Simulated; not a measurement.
# ZrC: stress in a strained cell

ZrC is deformed so: equal xx and yy strain of +3 %. What stress and forces result, by LAPW, PAW and all-electron datasets made for the crystal?

Program: an electronic-structure code. Level of theory: DFT PBE, scalar-relativistic. These are calculated values, not measurements.

## (1) The system as given

Symmetry: Fm-3m, No. 225, cubic system. The conventional cell has a = 4.700 Å, b = 4.700 Å, c = 4.700 Å, α = 90.00°, β = 90.00°, γ = 90.00°. Zr (site symmetry m-3m) is surrounded by 6 C at 2.35 Å. Around C (site symmetry m-3m) lie 6 Zr at 2.35 Å.

Structure file:

```cif
data_structure
_symmetry_space_group_name_H-M 'Fm-3m'
_symmetry_Int_Tables_number 225
_cell_length_a 4.7004
_cell_length_b 4.7004
_cell_length_c 4.7004
_cell_angle_alpha 90.000
_cell_angle_beta 90.000
_cell_angle_gamma 90.000
_cell_volume 103.85
loop_
_atom_site_label
_atom_site_type_symbol
_atom_site_symmetry_multiplicity
_atom_site_Wyckoff_symbol
_atom_site_fract_x
_atom_site_fract_y
_atom_site_fract_z
_atom_site_occupancy
Zr1 Zr 4 b 0.50000 0.00000 0.00000 1
C1 C 4 a 0.00000 0.00000 0.00000 1
```

The file gives the conventional cell by its symmetry; the runs use the cell typed in the input.

Atoms are numbered in the order of the input: Zr1, C2.

## (2) After the deformation

Space group Fm-3m before, I4/mmm after.

## (3) All-electron LAPW

Input file input.yaml:

```yaml
crystal:
  lattice:
    - [0.0, 2.4207163, 2.35021]
    - [2.4207163, 0.0, 2.35021]
    - [2.4207163, 2.4207163, 0.0]
  atoms:
    - { symbol: Zr, position: [0.5, 0.5, 0.5] }
    - { symbol: C, position: [0.0, 0.0, 0.0] }
kpoints:
  mp_grid: { grid: [15, 15, 15] }
  band_path:
    path:
      - [0.0, 0.0, 0.0]
      - [0.0, 0.5, 0.5]
      - [0.25, 0.75, 0.5]
      - [0.0, 0.5, 0.0]
      - [0.0, 0.0, 0.0]
      - [0.5, 0.5, 0.0]
      - [0.3826125, 0.6173875, 0.0]
      - [-0.3826125, 0.3826125, 0.0]
      - [0.0, 0.0, 0.0]
    npoints: 5
scf:
  occupations: { method: fermi_dirac, width: 0.05 }
hamiltonian:
  xc: pbe
  pseudopotentials: { kind: all_electron, lapw: { basis_error: 0.00025 } }
output:
  forces: true
  stress: true
  eigenvalues: true
```

Started as:

```sh
> dft run input.yaml --threads 1 --pin off --max-ram 3072MiB --backend cpu --events-out ev --progress --plain --runs-dir out
```

Log:

```text
LAPW: plane waves up to 8.845 Å⁻¹, error target 2.5e-4 eV per atom; small_component_spin mean_spin; C in spheres of 1.054 Å, 6 of its electrons in bands, Dirac shells []; Zr in spheres of 1.297 Å, 30 of its electrons in bands, Dirac shells []
Engine: dft
Pseudopotentials: kind: all_electron
Pseudopotential: Zr, LAPW, valence charge 30, Koelling and Harmon's equation, gaussian nucleus
Pseudopotential: C, LAPW, valence charge 6, Koelling and Harmon's equation, gaussian nucleus
Functional definition: PBE
  parameter kappa = 0.804
  parameter beta = 0.06672455060314922
  exchange = pbe_x(kappa = kappa, mu = beta*pi^2/3)
  correlation = pbe_c(beta = beta)
Crystal: 2 atoms, lattice volume = 27.544 Å³
Basis set: ecut = 298.09904842243003 eV, 331 PW (Γ), exchange–correlation at level 2
Bands: 22, of which v1, the nominal top of the filled ones, is band 18 counted from 1 (17 counted from 0)
Symmetry: 16 space group operations
Space group: I4/mmm (ITA 139), of the structure as read, at distance tolerance 3.0e-5 Å
k-points: 288 of 3375
Non-local potential: Zr, projectors of the file, none
Non-local potential: C, projectors of the file, none
Initial density: superposition of atomic densities (chi_scale 0.1, normalization cell, long waves kept (reshape's long-wave potential 0.00 eV rms))
Initial wavefunctions: plane waves of lowest kinetic energy (no species holds an atomic orbital)
Functional: x = pbe(κ = 0.804, μ = 0.2195149727645171), c = pbe(β = 0.06672455060314922)
iter 1 solved again at ethr=1.63e-2 eV; its pass at ethr=1.00e-1 eV (dr2=5.87e0 eV) is discarded
SCF iter   1: F=—  HF=-98967.519252 eV  |F-HF|=—  |Δ(HF+E_count)|=         —  Δρ=1.19e-1  dr2=5.87e0  ethr=1.63e-2  ⟨swp⟩=2.0  Hψ=41270  notcnv=0
preconditioner: auto → Kerker (q_TF=auto, 2.853 Å⁻¹)  [metal: Δε(μ)=0.023 eV  Ē_g=18.050 eV  σ=0.050 eV  W_gap=0.11  n_scr=14 (ndim 8)  ℏωp=26.5 eV  f_vac=0.000  D(μ)=0.07/eV (n_scr^D=0)]
iter 2 solved again at ethr=1.79e-4 eV; its pass at ethr=1.63e-2 eV (dr2=6.44e-2 eV) is discarded
SCF iter   2: F=—  HF=-98965.635321 eV  |F-HF|=—  |Δ(HF+E_count)|=    1.88e0  Δρ=1.92e-2  dr2=6.40e-2  ethr=1.79e-4  ⟨swp⟩=2.0  Hψ=31955  notcnv=0
SCF iter   3: F=—  HF=-98965.642095 eV  |F-HF|=—  |Δ(HF+E_count)|=         —  Δρ=2.53e-2  dr2=2.74e-1  ethr=1.78e-4  ⟨swp⟩=3.0  Hψ=21420  notcnv=0
the basis was enlarged: its passes take 359.3 KiB over the memory plan, 1 of 1 planned eigensolver slots
SCF iter   4: F=—  HF=-98965.633351 eV  |F-HF|=—  |Δ(HF+E_count)|=   8.74e-3  Δρ=3.48e-3  dr2=1.41e-3  ethr=1.78e-4  ⟨swp⟩=2.0  Hψ=20708  notcnv=0
SCF iter   5: F=—  HF=-98965.631094 eV  |F-HF|=—  |Δ(HF+E_count)|=   2.26e-3  Δρ=1.52e-3  dr2=3.79e-4  ethr=3.91e-6  ⟨swp⟩=3.0  Hψ=20107  notcnv=0
SCF iter   6: F=—  HF=-98965.630821 eV  |F-HF|=—  |Δ(HF+E_count)|=   2.73e-4  Δρ=5.49e-4  dr2=1.20e-4  ethr=1.05e-6  ⟨swp⟩=2.8  Hψ=20072  notcnv=0
SCF iter   7: F=—  HF=-98965.630788 eV  |F-HF|=—  |Δ(HF+E_count)|=   3.28e-5  Δρ=2.14e-4  dr2=1.53e-5  ethr=3.34e-7  ⟨swp⟩=2.0  Hψ=19608  notcnv=0
SCF iter   8: F=—  HF=-98965.630787 eV  |F-HF|=—  |Δ(HF+E_count)|=   1.04e-6  Δρ=7.65e-5  dr2=2.45e-6  ethr=4.25e-8  ⟨swp⟩=2.0  Hψ=19608  notcnv=0
SCF iter   9: F=—  HF=-98965.630786 eV  |F-HF|=—  |Δ(HF+E_count)|=   7.44e-7  Δρ=2.22e-5  dr2=1.74e-7  ethr=6.81e-9  ⟨swp⟩=2.0  Hψ=19616  notcnv=0
SCF iter  10: F=-98965.630786 eV  HF=-98965.630786 eV  |F-HF|=5.24e-10  |Δ(HF+E_count)|=   3.48e-8  Δρ=3.10e-6  dr2=2.71e-9  ethr=4.82e-10  ⟨swp⟩=2.0  Hψ=19626  notcnv=0
SCF 1 converged in 10 iterations: F = -98965.630786 eV  dr2 = 2.71e-9
NSCF: frozen V_eff on 41 k-points
SCF converged after 10 iterations
Free energy (F): -98965.630786 eV
Harris-Foulkes:  -98965.630786 eV  (|F-HF|=5.24e-10)
Internal energy: -98965.628234 eV  (E = F + TS)
E sigma→0 (E₀):  -98965.629510 eV
Entropy (-TS):   -0.002552 eV (-1.276 meV/atom)
Fermi energy:    15.453050 eV
--- Per-component energies (eV) ---
  E_band       = -4607.429129
  E_kinetic    = 102179.006652
  E_xc         = -3257.186838
  E_electrostatic = -197887.448048  (all electrons and nuclei)
  E_smearing   = -0.002552  (= −TS)
  E_closure    = 0.000000  (closes the sum)
  E_atoms      = -98947.444364  (free atoms, spherical and without spin; not in F)
  Σ components = -98965.630786   (vs F -98965.630786, Δ=0.00e0)
  Basis errors (estimates in eV, not in F): energy 9.6e-5 per atom: plane waves 8.5e-5 (4.8e-5 summed), levels above the bands 1.3e-27, relativity 2.0e-8, radial functions 1.1e-5, core shells 4.1e-12; eigenvalues (radial functions only) 6.6e-7; not estimated: angular momenta, meshes, grids; target (lapw.basis_error) 2.5e-4; muffin-tin radii C 1.054 Å, Zr 1.297 Å
--- Forces (eV/Å), atoms counted from 1 ---
  atom   1  Zr     0.00000000     0.00000000     0.00000000
  atom   2  C     -0.00000000     0.00000000    -0.00000000
  max |Σ_I F_I| component: 4.44e-31 eV/Å
--- Stress (GPa, compression-positive) ---
      -13.157282       0.000000       0.000000
        0.000000     -13.157282       0.000000
        0.000000       0.000000      -4.699163
  P = ⅓ Tr σ = -10.3379 GPa (-103.379 kbar)
--- Band table (eV; the first three rows and the last of 288) ---
  k-point 0: bands = ["-382.8276", "-295.7129", "-295.7129", "-295.6993", "-249.3035", "-152.8816", "-152.8715", "-152.8715", "-152.8689", "-152.8554", "-32.8753", "-10.6308", "-10.6308", "-10.6043", "4.3564", "16.3292", "16.3292", "16.4361", "16.4361", "16.4585", "16.7031", "17.9365"]
  k-point 1: bands = ["-382.8276", "-295.7129", "-295.7129", "-295.6993", "-249.3035", "-152.8816", "-152.8715", "-152.8715", "-152.8689", "-152.8554", "-32.8720", "-10.6568", "-10.6343", "-10.6122", "4.4484", "15.5899", "15.7388", "15.8705", "16.6791", "16.7942", "17.0796", "18.4798"]
  k-point 2: bands = ["-382.8276", "-295.7129", "-295.7129", "-295.6993", "-249.3035", "-152.8816", "-152.8715", "-152.8715", "-152.8689", "-152.8554", "-32.8626", "-10.7426", "-10.6444", "-10.6211", "4.7146", "14.6033", "14.9550", "15.0776", "16.9894", "17.0827", "17.4732", "19.5290"]
  k-point 287: bands = ["-382.8276", "-295.7129", "-295.7129", "-295.6993", "-249.3035", "-152.8816", "-152.8715", "-152.8715", "-152.8689", "-152.8554", "-32.7667", "-11.1938", "-10.8936", "-10.8770", "5.5996", "13.5054", "13.7159", "15.1863", "15.4631", "19.8659", "20.6465", "20.6846"]
```

It took 40 s on 1 thread of Intel Xeon Platinum 8488C (Sapphire Rapids), shared host; peak memory 0.79 GiB.

Read from it: pressure -10.34 GPa; no gap.

## (4) PAW with frozen cores

Input file input.yaml:

```yaml
crystal:
  lattice:
    - [0.0, 2.4207163, 2.35021]
    - [2.4207163, 0.0, 2.35021]
    - [2.4207163, 2.4207163, 0.0]
  atoms:
    - { symbol: Zr, position: [0.5, 0.5, 0.5] }
    - { symbol: C, position: [0.0, 0.0, 0.0] }
kpoints:
  mp_grid: { grid: [15, 15, 15] }
scf:
  occupations: { method: fermi_dirac, width: 0.05 }
hamiltonian:
  xc: pbe
  pseudopotentials: { kind: paw }
output:
  forces: true
  stress: true
  eigenvalues: true
  efg: { contact_densities: true }
```

Started as:

```sh
> dft run input.yaml --threads 1 --pin off --max-ram 3072MiB --backend cpu --events-out ev --progress --plain --runs-dir out
```

Log:

```text
Zr: output.efg is read without spin–orbit coupling, which moves field gradients at and beside such atoms by some per cent and up to a factor of two; PAW files take it under magnetization.noncollinear and magnetization.spin_orbit
[... 1 set-up line as earlier in the session ...]
Pseudopotentials: kind: paw
Pseudopotential: Zr, paw, valence charge 12, recommended cutoff 420 eV (normal)
Pseudopotential: C, paw, valence charge 4, recommended cutoff 420 eV (normal)
[... 5 set-up lines as earlier in the session ...]
Crystal: 2 atoms, lattice volume = 27.544 Å³
Basis set: ecut = 420 eV, 535 PW (Γ), exchange–correlation on 48×48×48 points (8 copies of the dense FFT grid, shifted against one another)
Bands: 12, of which v1, the nominal top of the filled ones, is band 8 counted from 1 (7 counted from 0)
[... 2 set-up lines as earlier in the session ...]
k-points: 288 of 3375
Non-local potential: Zr, projectors of the file, l = 0: 3, l = 1: 2, l = 2: 2, l = 3: 2
Non-local potential: C, projectors of the file, l = 0: 2, l = 1: 2, l = 2: 1
PAW form: soft (Blöchl's): semilocal exchange-correlation on the pseudo side does not see the compensation charge
PAW one-centre angular grid: Zr, 590 points (default); XC on 64 Gauss nodes
PAW one-centre angular grid: C, 110 points (default); XC on 64 Gauss nodes
Initial density: superposition of atomic densities (neutral atoms: chi_scale 0, normalization atom), corrected by the library's trained network
Initial wavefunctions: pseudopotential atomic-orbital guess
[... 1 set-up line as earlier in the session ...]
SCF iter   1: F=—  HF=-4436.433033 eV  |F-HF|=—  |Δ(HF+E_count)|=         —  Δρ=1.87e-3  dr2=1.02e-3  ethr=1.77e-3  ⟨swp⟩=5.0  Hψ=17339  notcnv=0
preconditioner: auto → none  [metal: Δε(μ)=0.011 eV  Ē_g=8.222 eV  σ=0.050 eV  W_gap=0.06  n_scr=8 (ndim 8)  ℏωp=20.0 eV  f_vac=0.000  D(μ)=0.31/eV (n_scr^D=0)  sad-step TF]
SCF iter   2: F=—  HF=-4436.432249 eV  |F-HF|=—  |Δ(HF+E_count)|=   7.84e-4  Δρ=1.12e-3  dr2=4.16e-4  ethr=6.38e-6  ⟨swp⟩=2.3  Hψ=7054  notcnv=0
SCF iter   3: F=—  HF=-4436.432179 eV  |F-HF|=—  |Δ(HF+E_count)|=   7.04e-5  Δρ=2.10e-4  dr2=9.10e-6  ethr=2.60e-6  ⟨swp⟩=2.0  Hψ=4376  notcnv=0
SCF iter   4: F=—  HF=-4436.432175 eV  |F-HF|=—  |Δ(HF+E_count)|=   3.77e-6  Δρ=4.97e-5  dr2=3.00e-7  ethr=5.69e-8  ⟨swp⟩=2.0  Hψ=5725  notcnv=0
iter 5 did not close the SCF: its close was put off for the readings that it lacked (scf_convergence_deferred on its scf_iter line)
SCF iter   5: F=-4436.432175 eV  HF=-4436.432175 eV  |F-HF|=8.44e-9  |Δ(HF+E_count)|=   4.09e-8  Δρ=8.85e-6  dr2=7.32e-9  ethr=1.88e-9  ⟨swp⟩=2.0  Hψ=5687  notcnv=0
SCF iter   6: F=-4436.432175 eV  HF=-4436.432175 eV  |F-HF|=2.26e-10  |Δ(HF+E_count)|=   1.02e-8  Δρ=1.86e-6  dr2=4.88e-10  ethr=4.58e-11  ⟨swp⟩=2.0  Hψ=10577  notcnv=0
SCF 1 converged in 6 iterations: F = -4436.432175 eV  dr2 = 4.88e-10
SCF converged after 6 iterations
Free energy (F): -4436.432175 eV
Harris-Foulkes:  -4436.432175 eV  (|F-HF|=2.26e-10)
Internal energy: -4436.429624 eV  (E = F + TS)
E sigma→0 (E₀):  -4436.430899 eV
Entropy (-TS):   -0.002551 eV (-1.275 meV/atom)
Fermi energy:    13.895677 eV
--- Per-component energies (eV) ---
  E_band       = -65.148524
  E_kinetic    = 418.686791
  E_local      = -625.680110  (includes V_loc(G=0)·N_el)
  E_nonlocal   = 104.145431
  E_hartree    = 186.988851
  E_xc         = -210.203453
  E_vxc        = -251.129328  (∫ρ·V_xc dr)
  E_paw        = -3051.773247  (= ΣΔE_a)
  E_vpaw       = -85.148675  (= ΣTr[D̂ρ^β])
  E_aug_tail   = 0.000029  (compensation charges beyond the density's cutoff)
  E_ewald      = -1258.593917
  E_smearing   = -0.002551  (= −TS)
  E_closure    = -0.000000  (closes the sum)
  Σ components = -4436.432175   (vs F -4436.432175, Δ=0.00e0)
--- Forces (eV/Å), atoms counted from 1 ---
  atom   1  Zr     0.00000000    -0.00000000     0.00000000
  atom   2  C     -0.00000000     0.00000000    -0.00000000
  max |Σ_I F_I| component: 2.45e-29 eV/Å
--- Stress (GPa, compression-positive) ---
      -13.214269       0.000000       0.000000
        0.000000     -13.214269       0.000000
        0.000000       0.000000      -4.760418
  P = ⅓ Tr σ = -10.3963 GPa (-103.963 kbar)
--- PAW observables at the nuclei: V_zz in 10²¹ V/m², potentials from the cell's mean, atoms counted from 1 ---
  atom   1  Zr V_zz =    -4.325736   η = 0.0000   by run symmetry: allowed
            electrostatic potential = -5928.415616 V   contact ρ = 490518.778013 e/Å³
  atom   2  C  V_zz =    -0.359434   η = 0.0000   by run symmetry: allowed
            electrostatic potential = -422.349863 V   contact ρ = 869.738846 e/Å³
--- Band table (eV; the first three rows and the last of 288) ---
  k-point 0: bands = ["-34.4342", "-12.1888", "-12.1888", "-12.1621", "2.7982", "14.7721", "14.7721", "14.8790", "14.8790", "14.9011", "15.1459", "16.3796"]
  k-point 1: bands = ["-34.4309", "-12.2148", "-12.1923", "-12.1700", "2.8903", "14.0326", "14.1816", "14.3131", "15.1220", "15.2370", "15.5225", "16.9230"]
  k-point 2: bands = ["-34.4215", "-12.3005", "-12.2023", "-12.1788", "3.1565", "13.0457", "13.3975", "13.5201", "15.4321", "15.5254", "15.9160", "17.9722"]
  k-point 287: bands = ["-34.3254", "-12.7514", "-12.4516", "-12.4349", "4.0405", "11.9479", "12.1587", "13.6290", "13.9060", "18.3082", "19.0874", "19.1256"]
```

Wall time 4.4 s (1 thread of Intel Xeon Platinum 8488C (Sapphire Rapids), shared host); peak memory 0.45 GiB.

This run gives: pressure -10.40 GPa; no gap; Vzz Zr1 -4.33 (η = 0.00), C2 -0.36 (η = 0.00) (10²¹ V/m²).

(Continued in part 2 of 2.)
